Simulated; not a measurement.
A run of the program is set up as follows.

The input input.yaml:

```yaml
crystal:
  lattice:
    - [2.8536, 0.0, 0.0]
    - [0.0, 2.8536, 0.0]
    - [0.0, 0.0, 2.8536]
  atoms:
    - { symbol: Co, position: [0.5, 0.5, 0.5], spin: 1.0 }
    - { symbol: Mn, position: [0.0, 0.0, 0.0], spin: 2.0 }
hamiltonian:
  xc: pbe
  pseudopotentials: { kind: paw }
magnetization:
  spin_polarized: true
  initial_magnetization: 3.0
  spin_locking: { lock_magnetization: hard }
kpoints:
  mp_grid: { grid: [8, 8, 8] }
scf:
  occupations: { method: fermi_dirac, width: 0.05 }
  lower_state_search: "off"
output:
  forces: true
  stress: true
  eigenvalues: true
```

Potentials or basis: built-in PAW.

The run is started by

```sh
$ dft run input.yaml --threads 2 --pin off --max-ram 5632MiB --backend cpu --events-out ev --progress --plain --runs-dir out
```

(1) What does it give for the pressure?

Results:

(1) -8.6 GPa.

Caveat: the total moment is fixed, so each spin has its own Fermi level; the thresholds are loose for stress.

The PBE single point behind this (2 atoms in its input) took 1.6 s on 2 threads of Arm Neoverse V2, with a peak memory of 0.29 GiB. The host was shared, and the program was a development build.
